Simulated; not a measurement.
# Be3AgS4: from a guess to a relaxed structure, part 3 of 4

The task: take a trial cell of Be3AgS4 to zero force and stress.

DFT PBE, scalar-relativistic, plane waves, PAW. The steps go on from the part before.

**5. Spin check on a coarse mesh**

The input, input.yaml:

```yaml
crystal:
  lattice:
    - [-3.0871442145, 3.0871442145, 3.0871442145]
    - [3.0871442145, -3.0871442145, 3.0871442145]
    - [3.0871442145, 3.0871442145, -3.0871442145]
  atoms:
    - { symbol: Be, position: [0.5, 0.5, 0.0] }
    - { symbol: Be, position: [0.0, 0.5, 0.5] }
    - { symbol: Be, position: [0.5, 0.0, 0.5] }
    - { symbol: Ag, position: [0.0, 0.0, 0.0], spin: 1.0 }
    - { symbol: S, position: [0.447501659, 0.0, 0.0] }
    - { symbol: S, position: [0.0, 0.0, 0.447501659] }
    - { symbol: S, position: [0.552498341, 0.552498341, 0.552498341] }
    - { symbol: S, position: [0.0, 0.447501659, 0.0] }
basis:
  ecutwfc: 420
kpoints:
  mp_grid: { grid: [4, 4, 4] }
hamiltonian:
  xc: pbe
scf:
  occupations: { method: gaussian, width: 0.1 }
  lower_state_search: "off"
output:
  forces: true
  stress: true
  eigenvalues: true
  populations: true
magnetization:
  spin_polarized: true
```

Launch:

```bash
$ dft run input.yaml --threads 1 --pin off --max-ram 2048MiB --backend cpu --events-out ev --progress --plain --runs-dir out
```

Output:

```text
[... 52 lines left out ...]
SCF 1 converged in 15 iterations: F = -11473.439501 eV  dr2 = 5.41e-12
SCF converged after 15 iterations
Magnetization: 0.0000 μB (24.5000 up, 24.5000 down)
Absolute magnetization: 0.0000 μB (∫|ρ↑−ρ↓|, with the PAW one-centre terms)
Spin contamination: 0.0000 ħ² per cell (⟨S²⟩ above its minimum at these occupations)
Per-site moments (μB) at R_I (Å): [(-5.366860937471521e-8, 1.0698242371894813), (-5.366860935083777e-8, 1.0698242371894813), (-5.36686093509295e-8, 1.0698242371894813), (1.1282151764391181e-7, 0.9870431701604429), (1.3338701105414914e-7, 0.9870431701604429), (1.3338701077293142e-7, 0.9870431701604429), (1.3338701091333147e-7, 0.9870431701604431), (1.3338701101538256e-7, 0.9870431701604429)]
Free energy (F): -11473.439501 eV
Harris-Foulkes:  -11473.439501 eV  (|F-HF|=0.00e0)
Internal energy: -11473.414997 eV  (E = F + TS)
E sigma→0 (E₀):  -11473.427249 eV
Entropy (-TS):   -0.024504 eV (-3.063 meV/atom)
Fermi energy:    8.876253 eV
--- Per-component energies (eV) ---
  E_band       = -305.415208
  E_kinetic    = 1001.491767
  E_local      = -4220.421352  (includes V_loc(G=0)·N_el)
  E_nonlocal   = 206.635874
  E_hartree    = 1890.451093
  E_xc         = -627.507881
  E_vxc        = -641.002766  (∫ρ·V_xc dr)
  E_paw        = -6479.699379  (= ΣΔE_a)
  E_vpaw       = -433.021208  (= ΣTr[D̂ρ^β])
  E_aug_tail   = 0.000314  (compensation charges beyond the density's cutoff)
  E_ewald      = -3244.365434
  E_smearing   = -0.024504  (= −TS)
  E_closure    = -0.000000  (closes the sum)
  Σ components = -11473.439501   (vs F -11473.439501, Δ=0.00e0)
--- Forces (eV/Å), atoms counted from 1 ---
  atom   1  Be     0.00000000     0.00000000    -0.00000000
  atom   2  Be    -0.00000000    -0.00000000     0.00000000
  atom   3  Be    -0.00000000     0.00000000     0.00000000
  atom   4  Ag    -0.00000000     0.00000000     0.00000000
  atom   5  S      0.00556105    -0.00556105    -0.00556105
  atom   6  S     -0.00556105    -0.00556105     0.00556105
  atom   7  S      0.00556105     0.00556105     0.00556105
  atom   8  S     -0.00556105     0.00556105    -0.00556105
  max |Σ_I F_I| component: 7.98e-17 eV/Å
--- Stress (GPa, compression-positive) ---
        0.027035      -0.000000      -0.000000
       -0.000000       0.027035       0.000000
        0.000000       0.000000       0.027035
  P = ⅓ Tr σ = 0.0270 GPa (0.270 kbar)
--- Band table (eV; the first three rows and the last of 16) ---
  k-point 0 ↑: bands = ["-83.1593", "-46.6521", "-46.6521", "-46.6521", "-5.8175", "-3.2379", "-3.2379", "-3.2379", "3.3954", "3.3954", "3.3954", "3.4841", "3.4841", "3.4841", "3.9188", "3.9188", "4.5774", "4.5774", "4.5774", "6.7841", "7.9104", "7.9104", "7.9545", "7.9545", "7.9545", "9.5415", "10.0576", "10.0576", "12.5299", "15.5792", "15.5792", "15.5792", "15.7927"]
  k-point 1 ↑: bands = ["-83.1593", "-46.6521", "-46.6521", "-46.6520", "-5.4934", "-3.6569", "-3.3436", "-3.2876", "2.7154", "2.9103", "3.1488", "3.3421", "3.3699", "4.1448", "4.4391", "4.5622", "4.6772", "4.6801", "5.2643", "6.4783", "7.1010", "8.0001", "8.2353", "8.2604", "8.5925", "9.6089", "10.0455", "10.6750", "13.1210", "13.5405", "13.9709", "14.4393", "15.0916"]
  k-point 2 ↑: bands = ["-83.1593", "-46.6521", "-46.6521", "-46.6520", "-4.7062", "-4.5546", "-3.4419", "-3.3344", "2.3255", "2.8697", "3.0002", "3.1292", "3.4246", "4.3092", "4.6259", "4.8062", "5.0410", "5.6740", "5.8731", "6.2833", "6.5120", "6.7834", "7.8484", "8.7117", "9.2802", "10.6581", "11.2725", "11.5356", "11.8413", "12.3774", "12.9552", "13.7800", "14.2665"]
  k-point 7 ↓: bands = ["-83.1593", "-46.6521", "-46.6521", "-46.6521", "-4.3197", "-4.3197", "-4.3197", "-2.3768", "1.3028", "1.3028", "2.1249", "2.8825", "2.8825", "2.8825", "4.9864", "4.9864", "6.5112", "6.5112", "6.5112", "8.7593", "8.7593", "8.7593", "8.7826", "8.7826", "8.7826", "10.7861", "10.7861", "10.7861", "12.3855", "12.4695", "12.4695", "12.4695", "14.3672"]
--- Löwdin populations: 8 sites ---
  site symbol       q [e]    m [muB]
     0     Be      0.7142    -0.0000
     1     Be      0.7142    -0.0000
     2     Be      0.7142    -0.0000
     3     Ag     18.3167     0.0000
     4      S      6.8104     0.0000
     5      S      6.8104     0.0000
     6      S      6.8104     0.0000
     7      S      6.8104     0.0000
  spilling = 0.026516 (of n_electrons = 49.000000)
```

It took 6 s on 1 thread of Intel Xeon 6975P-C (Granite Rapids), shared host; peak memory 0.39 GiB.

Per atom:

```
atom  Löwdin electrons
 Be1              0.71
 Be2              0.71
 Be3              0.71
 Ag4             18.32
  S5              6.81
  S6              6.81
  S7              6.81
  S8              6.81
```

The Löwdin counts miss 1.30 of the 49 electrons, which the atomic orbitals do not span, so they are no charges.

The same cell is solved with trial moments on Ag. The largest site moment that stays is 0.00 μB and the cell's total 0.00 μB. The workflow keeps spin only above 0.25 μB on a site, so the next run goes without spin.

**6. Relaxation on the finer mesh**

The end of the coarse run is made exact in the group found at a tolerance of 0.06 Å and reduced to its primitive cell.

input.yaml: that of step 5 with these lines changed.

```diff
@@ -9,3 +9,3 @@
     - { symbol: Be, position: [0.5, 0.0, 0.5] }
-    - { symbol: Ag, position: [0.0, 0.0, 0.0], spin: 1.0 }
+    - { symbol: Ag, position: [0.0, 0.0, 0.0] }
     - { symbol: S, position: [0.447501659, 0.0, 0.0] }
@@ -17,3 +17,3 @@
 kpoints:
-  mp_grid: { grid: [4, 4, 4] }
+  mp_grid: { grid: [8, 8, 8] }
 hamiltonian:
@@ -22,3 +22,2 @@
   occupations: { method: gaussian, width: 0.1 }
-  lower_state_search: "off"
 output:
@@ -27,4 +26,6 @@
   eigenvalues: true
-  populations: true
-magnetization:
-  spin_polarized: true
+relax:
+  adjacent_minimum: "off"
+  f_tol: 0.01
+  max_steps: 80
+  cell: { stress_tol: 0.05 }
```

Launch:

```bash
$ dft run input.yaml --threads 1 --pin off --max-ram 2048MiB --backend cpu --events-out ev --progress --plain --runs-dir out
```

Output:

```text
Warning: RAYON_NUM_THREADS=1 ignored (pool sized by the plan → 1); use --threads N
Engine: dft, x86_64-unknown-linux-gnu
Pseudopotentials: kind: paw
Pseudopotential: Be, paw, valence charge 2, recommended cutoff 420 eV (normal), Be.paw
Pseudopotential: Ag, paw, valence charge 19, recommended cutoff 420 eV (normal), Ag.paw
Pseudopotential: S, paw, valence charge 6, recommended cutoff 420 eV (normal), S.paw
Functional definition: PBE
  parameter kappa = 0.804
  parameter beta = 0.06672455060314922
  exchange = pbe_x(kappa = kappa, mu = beta*pi^2/3)
  correlation = pbe_c(beta = beta)
Crystal: 8 atoms, lattice volume = 117.688 Å³
Basis set: ecut = 420 eV, 2315 PW (Γ), exchange–correlation on 72×72×72 points (8 copies of the dense FFT grid, shifted against one another)
Bands: 33, of which v1, the nominal top of the filled ones, is band 25 counted from 1 (24 counted from 0)
Symmetry: 24 space group operations
Space group: I-43m (ITA 217), of the structure as read, at distance tolerance 4.9e-5 Å
k-points: 29 of 512 (time reversal used)
Non-local potential: Be, projectors of the file, l = 0: 2, l = 1: 2, l = 2: 1
Non-local potential: Ag, projectors of the file, l = 0: 3, l = 1: 2, l = 2: 2, l = 3: 1
Non-local potential: S, projectors of the file, l = 0: 2, l = 1: 2, l = 2: 2
PAW form: soft (Blöchl's): semilocal exchange-correlation on the pseudo side does not see the compensation charge
PAW one-centre angular grid: Be, 110 points (default); XC on 64 Gauss nodes
PAW one-centre angular grid: Ag, 590 points (default); XC on 64 Gauss nodes
PAW one-centre angular grid: S, 110 points (default); XC on 64 Gauss nodes
Initial density: superposition of atomic densities (neutral atoms: chi_scale 0, normalization atom), corrected by the library's trained network
Initial wavefunctions: pseudopotential atomic-orbital guess
Functional: x = pbe(κ = 0.804, μ = 0.2195149727645171), c = pbe(β = 0.06672455060314922)
SCF iter   1: F=—  HF=-11473.444618 eV  |F-HF|=—  |Δ(HF+E_count)|=         —  Δρ=4.44e-3  dr2=2.28e-2  ethr=1.77e-3  ⟨swp⟩=6.6  Hψ=4466  notcnv=0  defer=3
preconditioner: auto → Kerker (q_TF=auto, 2.358 Å⁻¹)  [metal: Δε(μ)=0.050 eV  Ē_g=8.844 eV  σ=0.100 eV  W_gap=0.28  n_scr=18 (ndim 8)  ℏωp=21.9 eV  f_vac=0.000  D(μ)=3.94/eV (n_scr^D=18)]
SCF iter   2: F=—  HF=-11473.440690 eV  |F-HF|=—  |Δ(HF+E_count)|=   3.93e-3  Δρ=2.37e-3  dr2=5.10e-3  ethr=4.66e-5  ⟨swp⟩=2.0  Hψ=1660  notcnv=0  defer=5
SCF iter   3: F=—  HF=-11473.439829 eV  |F-HF|=—  |Δ(HF+E_count)|=   8.61e-4  Δρ=8.68e-4  dr2=9.56e-4  ethr=1.04e-5  ⟨swp⟩=2.5  Hψ=1529  notcnv=0  defer=5
SCF iter   4: F=—  HF=-11473.439698 eV  |F-HF|=—  |Δ(HF+E_count)|=   1.31e-4  Δρ=2.53e-4  dr2=6.18e-5  ethr=1.95e-6  ⟨swp⟩=2.2  Hψ=1390  notcnv=0  defer=5
SCF iter   5: F=—  HF=-11473.439597 eV  |F-HF|=—  |Δ(HF+E_count)|=   1.01e-4  Δρ=1.04e-4  dr2=9.84e-6  ethr=1.26e-7  ⟨swp⟩=2.1  Hψ=1466  notcnv=0  defer=5
SCF iter   6: F=—  HF=-11473.439599 eV  |F-HF|=—  |Δ(HF+E_count)|=   2.06e-6  Δρ=1.52e-5  dr2=3.12e-7  ethr=2.01e-8  ⟨swp⟩=2.3  Hψ=1494  notcnv=0  defer=5
SCF iter   7: F=-11473.439599 eV  HF=-11473.439599 eV  |F-HF|=3.00e-9  |Δ(HF+E_count)|=   1.04e-8  Δρ=2.28e-6  dr2=7.03e-9  ethr=2.04e-10  ⟨swp⟩=8.4  Hψ=3937  notcnv=0
SCF 1 converged in 7 iterations: F = -11473.439599 eV  dr2 = 7.03e-9
relax step   1: F+E_penalty+E_count = -11473.43959914 eV  Δ(F+E_penalty+E_count) = +0.000e0 eV  max|allowed force component| = 4.511e-2 eV/Å  Δτ_max = 0.0000 Å  P = -0.007 GPa  Ω = 117.688 Å³  (7 SCF iters, dr2 threshold 1.00e-7 eV, accepted)
Crystal: 8 atoms, lattice volume = 118.334 Å³
Initial density: handed on by an earlier stage of this run
Initial wavefunctions: those handed on with the density
iter 1 solved again at ethr=3.38e-7 eV; its pass at ethr=3.10e-3 eV (dr2=1.66e-4 eV) is discarded
SCF iter   1: F=—  HF=-11473.440884 eV  |F-HF|=—  |Δ(HF+E_count)|=         —  Δρ=3.75e-4  dr2=1.52e-4  ethr=3.38e-7  ⟨swp⟩=2.4  Hψ=4534  notcnv=0
preconditioner: auto → Kerker (q_TF=auto, 2.355 Å⁻¹)  [metal: Δε(μ)=0.057 eV  Ē_g=8.811 eV  σ=0.100 eV  W_gap=0.31  n_scr=18 (ndim 8)  ℏωp=21.9 eV  f_vac=0.000  D(μ)=3.96/eV (n_scr^D=18)]
SCF iter   2: F=—  HF=-11473.440878 eV  |F-HF|=—  |Δ(HF+E_count)|=   6.28e-6  Δρ=2.19e-4  dr2=6.82e-5  ethr=3.10e-7  ⟨swp⟩=1.0  Hψ=957  notcnv=0
SCF iter   3: F=—  HF=-11473.440740 eV  |F-HF|=—  |Δ(HF+E_count)|=   1.38e-4  Δρ=1.15e-4  dr2=1.31e-5  ethr=1.39e-7  ⟨swp⟩=2.3  Hψ=1433  notcnv=0
SCF iter   4: F=—  HF=-11473.440736 eV  |F-HF|=—  |Δ(HF+E_count)|=   3.38e-6  Δρ=2.16e-5  dr2=6.07e-7  ethr=2.68e-8  ⟨swp⟩=2.0  Hψ=1507  notcnv=0
SCF iter   5: F=-11473.440736 eV  HF=-11473.440736 eV  |F-HF|=2.74e-9  |Δ(HF+E_count)|=   1.08e-7  Δρ=6.35e-6  dr2=4.07e-8  ethr=2.60e-10  ⟨swp⟩=4.4  Hψ=3196  notcnv=0
SCF 2 converged in 5 iterations: F = -11473.440736 eV  dr2 = 4.07e-8
relax step   2: F+E_penalty+E_count = -11473.44073629 eV  Δ(F+E_penalty+E_count) = -1.137e-3 eV  max|allowed force component| = 4.146e-3 eV/Å  Δτ_max = 0.0105 Å  P = -0.279 GPa  Ω = 118.334 Å³  energy of the carried Pulay correction = -8.924e-5 eV  (5 SCF iters, dr2 threshold 1.27e-7 eV, accepted)
Crystal: 8 atoms, lattice volume = 118.013 Å³
iter 1 solved again at ethr=8.69e-8 eV; its pass at ethr=3.10e-3 eV (dr2=4.26e-5 eV) is discarded
SCF iter   1: F=—  HF=-11473.441239 eV  |F-HF|=—  |Δ(HF+E_count)|=         —  Δρ=1.42e-4  dr2=5.41e-5  ethr=8.69e-8  ⟨swp⟩=2.0  Hψ=4372  notcnv=0
preconditioner: auto → Kerker (q_TF=auto, 2.357 Å⁻¹)  [metal: Δε(μ)=0.058 eV  Ē_g=8.821 eV  σ=0.100 eV  W_gap=0.32  n_scr=18 (ndim 8)  ℏωp=21.9 eV  f_vac=0.000  D(μ)=3.92/eV (n_scr^D=18)]
SCF iter   2: F=—  HF=-11473.441099 eV  |F-HF|=—  |Δ(HF+E_count)|=   1.40e-4  Δρ=6.96e-5  dr2=9.72e-6  ethr=8.69e-8  ⟨swp⟩=2.6  Hψ=1438  notcnv=0
SCF iter   3: F=—  HF=-11473.441096 eV  |F-HF|=—  |Δ(HF+E_count)|=   2.47e-6  Δρ=3.06e-5  dr2=2.92e-6  ethr=1.98e-8  ⟨swp⟩=2.0  Hψ=1609  notcnv=0
SCF iter   4: F=-11473.441095 eV  HF=-11473.441095 eV  |F-HF|=3.82e-8  |Δ(HF+E_count)|=   7.74e-7  Δρ=7.83e-6  dr2=7.86e-8  ethr=3.96e-10  ⟨swp⟩=3.1  Hψ=3747  notcnv=0
SCF 3 converged in 4 iterations: F = -11473.441095 eV  dr2 = 7.86e-8
relax step   3: F+E_penalty+E_count = -11473.44109537 eV  Δ(F+E_penalty+E_count) = -3.591e-4 eV  max|allowed force component| = 3.151e-3 eV/Å  Δτ_max = 0.0010 Å  P = -0.059 GPa  Ω = 118.013 Å³  energy of the carried Pulay correction = -4.490e-5 eV  (4 SCF iters, dr2 threshold 1.94e-7 eV, accepted)
Crystal: 8 atoms, lattice volume = 117.947 Å³
iter 1 solved again at ethr=8.08e-9 eV; its pass at ethr=3.10e-3 eV (dr2=3.96e-6 eV) is discarded
SCF iter   1: F=—  HF=-11473.441253 eV  |F-HF|=—  |Δ(HF+E_count)|=         —  Δρ=5.00e-5  dr2=5.13e-6  ethr=8.08e-9  ⟨swp⟩=2.0  Hψ=4372  notcnv=0
preconditioner: auto → Kerker (q_TF=auto, 2.357 Å⁻¹)  [metal: Δε(μ)=0.057 eV  Ē_g=8.827 eV  σ=0.100 eV  W_gap=0.31  n_scr=18 (ndim 8)  ℏωp=21.9 eV  f_vac=0.000  D(μ)=3.92/eV (n_scr^D=18)]
SCF iter   2: F=—  HF=-11473.441121 eV  |F-HF|=—  |Δ(HF+E_count)|=   1.32e-4  Δρ=2.24e-5  dr2=7.67e-7  ethr=8.08e-9  ⟨swp⟩=2.6  Hψ=1626  notcnv=0
SCF iter   3: F=—  HF=-11473.441121 eV  |F-HF|=—  |Δ(HF+E_count)|=   1.53e-7  Δρ=1.12e-5  dr2=2.67e-7  ethr=1.57e-9  ⟨swp⟩=1.1  Hψ=1044  notcnv=0
SCF iter   4: F=-11473.441121 eV  HF=-11473.441121 eV  |F-HF|=1.83e-9  |Δ(HF+E_count)|=   6.23e-8  Δρ=2.23e-6  dr2=5.49e-9  ethr=1.78e-11  ⟨swp⟩=3.0  Hψ=4015  notcnv=0
SCF 4 converged in 4 iterations: F = -11473.441121 eV  dr2 = 5.49e-9
relax step   4: F+E_penalty+E_count = -11473.44112102 eV  Δ(F+E_penalty+E_count) = -2.565e-5 eV  max|allowed force component| = 8.940e-5 eV/Å  Δτ_max = 0.0004 Å  P = -0.002 GPa  Ω = 117.947 Å³  energy of the carried Pulay correction = -3.581e-5 eV  (4 SCF iters, dr2 threshold 8.71e-9 eV, accepted)
Initial wavefunctions: pseudopotential atomic-orbital guess (no wavefunctions were taken with the density)
iter 1 solved again at ethr=1.48e-6 eV; its pass at ethr=3.10e-3 eV (dr2=7.26e-4 eV) is discarded
SCF iter   1: F=—  HF=-11473.441294 eV  |F-HF|=—  |Δ(HF+E_count)|=         —  Δρ=6.44e-6  dr2=1.24e-8  ethr=1.48e-6  ⟨swp⟩=2.1  Hψ=6233  notcnv=0
eigensolver tolerance schedule: the retry pair's looser diagonalisation over-reported the residual by 58399.49 of it (diagonalisation noise at an unbounded share of the residual, at the tolerance the schedule requests for it); recorded, not acted on — ethr = c·dr2/N_el stays at c = 1.0e-1
preconditioner: auto → Kerker (q_TF=auto, 2.357 Å⁻¹)  [metal: Δε(μ)=0.056 eV  Ē_g=8.827 eV  σ=0.100 eV  W_gap=0.31  n_scr=18 (ndim 8)  ℏωp=21.9 eV  f_vac=0.000  D(μ)=3.93/eV (n_scr^D=18)]
SCF iter   2: F=—  HF=-11473.441156 eV  |F-HF|=—  |Δ(HF+E_count)|=   1.38e-4  Δρ=3.16e-6  dr2=2.45e-9  ethr=2.54e-11  ⟨swp⟩=3.0  Hψ=2312  notcnv=0
SCF iter   3: F=—  HF=-11473.441156 eV  |F-HF|=—  |Δ(HF+E_count)|=   3.07e-8  Δρ=9.42e-7  dr2=7.24e-10  ethr=5.01e-12  ⟨swp⟩=2.6  Hψ=1590  notcnv=0
SCF iter   4: F=—  HF=-11473.441156 eV  |F-HF|=—  |Δ(HF+E_count)|=   1.35e-9  Δρ=3.17e-7  dr2=1.85e-10  ethr=1.48e-12  ⟨swp⟩=2.5  Hψ=1473  notcnv=0
SCF iter   5: F=-11473.441156 eV  HF=-11473.441156 eV  |F-HF|=6.18e-11  |Δ(HF+E_count)|=  7.64e-11  Δρ=2.15e-7  dr2=4.54e-11  ethr=1.00e-12  ⟨swp⟩=4.6  Hψ=3151  notcnv=0
SCF 5 converged in 5 iterations: F = -11473.441156 eV  dr2 = 4.54e-11
relax step   5: F+E_penalty+E_count = -11473.44115577 eV  Δ(F+E_penalty+E_count) = -3.475e-5 eV  max|allowed force component| = 9.561e-5 eV/Å  Δτ_max = 0.0000 Å  P = -0.002 GPa  Ω = 117.947 Å³  stress off target by 1.83e-3 GPa  SCF on the basis re-selected at this cell (its energy is not comparable with the rows above)  (5 SCF iters)
basis re-selected at this cell: Δ(F+E_penalty+E_count) = -3.475e-5 eV, ΔP = +0.000 GPa vs the last step (what re-selecting the basis moved, of the pressure what is left beyond the Pulay correction that the steps carried, after the strain that the cell walked since its last selection, with what the two solves' SCF thresholds leave and, on support functions, any second-order correction that the steps lacked; it is no measure of the basis error at this ecutwfc). This SCF's stress stands 1.83e-3 GPa from its target on what of the cell is left free (relax.cell.stress_tol is 5.00e-2 GPa) and its largest allowed force component is 9.56e-5 eV/Å (relax.f_tol is 1.00e-2 eV/Å): within both
SCF converged after 5 iterations
Free energy (F): -11473.441156 eV
Harris-Foulkes:  -11473.441156 eV  (|F-HF|=6.18e-11)
Internal energy: -11473.421513 eV  (E = F + TS)
E sigma→0 (E₀):  -11473.431334 eV
Entropy (-TS):   -0.019643 eV (-2.455 meV/atom)
Fermi energy:    8.829704 eV
--- Per-component energies (eV) ---
  E_band       = -308.175755
  E_kinetic    = 1001.299270
  E_local      = -4229.863472  (includes V_loc(G=0)·N_el)
  E_nonlocal   = 206.573294
  E_hartree    = 1893.828552
  E_xc         = -627.478163
  E_vxc        = -640.962444  (∫ρ·V_xc dr)
  E_paw        = -6479.609302  (= ΣΔE_a)
  E_vpaw       = -432.879995  (= ΣTr[D̂ρ^β])
  E_aug_tail   = 0.000313  (compensation charges beyond the density's cutoff)
  E_ewald      = -3238.172005
  E_smearing   = -0.019643  (= −TS)
  E_closure    = -0.000000  (closes the sum)
  Σ components = -11473.441156   (vs F -11473.441156, Δ=0.00e0)
--- Forces (eV/Å), atoms counted from 1 ---
  atom   1  Be    -0.00000000     0.00000000    -0.00000000
  atom   2  Be    -0.00000000    -0.00000000    -0.00000000
  atom   3  Be    -0.00000000    -0.00000000    -0.00000000
  atom   4  Ag    -0.00000000     0.00000000     0.00000000
  atom   5  S      0.00009561    -0.00009561    -0.00009561
  atom   6  S     -0.00009561    -0.00009561     0.00009561
  atom   7  S      0.00009561     0.00009561     0.00009561
  atom   8  S     -0.00009561     0.00009561    -0.00009561
  max |Σ_I F_I| component: 1.67e-16 eV/Å
--- Stress (GPa, compression-positive) ---
       -0.001834      -0.000000       0.000000
       -0.000000      -0.001834       0.000000
        0.000000       0.000000      -0.001834
  P = ⅓ Tr σ = -0.0018 GPa (-0.018 kbar)
--- Band table (eV; the first three rows and the last of 29) ---
  k-point 0: bands = ["-83.2695", "-46.7609", "-46.7609", "-46.7609", "-5.8365", "-3.2782", "-3.2782", "-3.2782", "3.3968", "3.3968", "3.3968", "3.4565", "3.4565", "3.4565", "3.8218", "3.8218", "4.4716", "4.4716", "4.4716", "6.6686", "7.8675", "7.8675", "7.9370", "7.9370", "7.9370", "9.5033", "10.0436", "10.0436", "12.5745", "15.5295", "15.5295", "15.5295", "15.7989"]
  k-point 1: bands = ["-83.2695", "-46.7609", "-46.7609", "-46.7609", "-5.7542", "-3.3848", "-3.3092", "-3.2930", "3.0548", "3.1841", "3.2821", "3.3282", "3.4324", "3.7316", "3.9807", "4.1429", "4.4770", "4.5298", "4.6944", "6.9563", "7.4608", "7.6711", "8.0086", "8.0186", "8.0820", "9.9077", "9.9443", "10.0664", "12.6784", "14.7269", "14.8961", "15.2055", "15.5911"]
  k-point 2: bands = ["-83.2695", "-46.7609", "-46.7609", "-46.7609", "-5.5138", "-3.6905", "-3.3813", "-3.3278", "2.6777", "2.8545", "3.1308", "3.2752", "3.3200", "4.0949", "4.3946", "4.4948", "4.5989", "4.6063", "5.2057", "6.4348", "7.0815", "7.9235", "8.1905", "8.2235", "8.5441", "9.6111", "10.0440", "10.6526", "13.1321", "13.5012", "13.9282", "14.4041", "15.0685"]
  k-point 28: bands = ["-83.2695", "-46.7609", "-46.7609", "-46.7609", "-4.3448", "-4.3448", "-4.3448", "-2.4452", "1.2872", "1.2872", "2.1173", "2.8002", "2.8002", "2.8002", "4.9005", "4.9005", "6.4726", "6.4726", "6.4726", "8.6964", "8.6964", "8.6964", "8.7399", "8.7399", "8.7399", "10.7771", "10.7771", "10.7771", "12.3372", "12.4525", "12.4525", "12.4525", "14.3664"]
--- Relaxed structure (4 steps of the walk, 4 accepted, 1 SCFs on fresh bases) ---
  F+E_penalty+E_count = -11473.44115577 eV   max|allowed force component| = 9.561e-5 eV/Å   (the final SCF, on the basis selected at the relaxed cell)
  cell:  # Å, volume = 117.9467 Å³
    - [-3.0894078656549544, 3.0894078656549544, 3.0894078656549544]
    - [3.0894078656549544, -3.0894078656549544, 3.0894078656549544]
    - [3.0894078656549544, 3.0894078656549544, -3.0894078656549544]
  atoms:
    - { symbol: Be, position: [0.5, 0.5, 4.938736900908534e-20] }
    - { symbol: Be, position: [-3.84123981181774e-20, 0.5, 0.5] }
    - { symbol: Be, position: [0.5, -2.194994178181527e-20, 0.5] }
    - { symbol: Ag, position: [-3.841239811817739e-20, -2.1949941781815914e-20, 4.938736900908499e-20] }
    - { symbol: S, position: [0.4456476204289748, 0.0, 0.0] }
    - { symbol: S, position: [0.0, 0.0, 0.4456476204289748] }
    - { symbol: S, position: [0.554352379571025, 0.554352379571025, 0.554352379571025] }
    - { symbol: S, position: [0.0, 0.4456476204289748, 0.0] }
```

Wall time 24 s (1 thread of Intel Xeon 6975P-C (Granite Rapids), shared host); peak memory 0.43 GiB.

Step by step:

| step | E - E(step 1) (eV/cell) | largest force component (eV/Å) | pressure (GPa) | volume (Å³) |
| --- | --- | --- | --- | --- |
| 1 | 0.0000 | 0.0451 | -0.01 | 117.69 |
| 2 | -0.0011 | 0.0041 | -0.28 | 118.33 |
| 3 | -0.0015 | 0.0032 | -0.06 | 118.01 |
| 4 | -0.0015 | 0.0001 | 0.00 | 117.95 |
| 5 | -0.0016 | 0.0001 | 0.00 | 117.95 |

Step 1 is the start. Step 5 repeats the geometry before it on a plane-wave basis chosen anew for that cell, so its energy need not be comparable with the rows above.

Lengths and angles in the start's conventional setting:

|  | before | after | change |
| --- | --- | --- | --- |
| a (Å) | 6.174 | 6.179 | +0.1 % |
| b (Å) | 6.174 | 6.179 | +0.1 % |
| c (Å) | 6.174 | 6.179 | +0.1 % |
| volume (Å³/atom) | 14.71 | 14.74 | +0.2 % |
| shortest distance (Å) | 2.393 | 2.385 | -0.3 % |
| space group (0.01 Å) | I-43m | I-43m | same |

Forces and stress were held to the start's 24 operations: a distortion of lower symmetry was not tested.

(Part 3 of 4 ends here.)
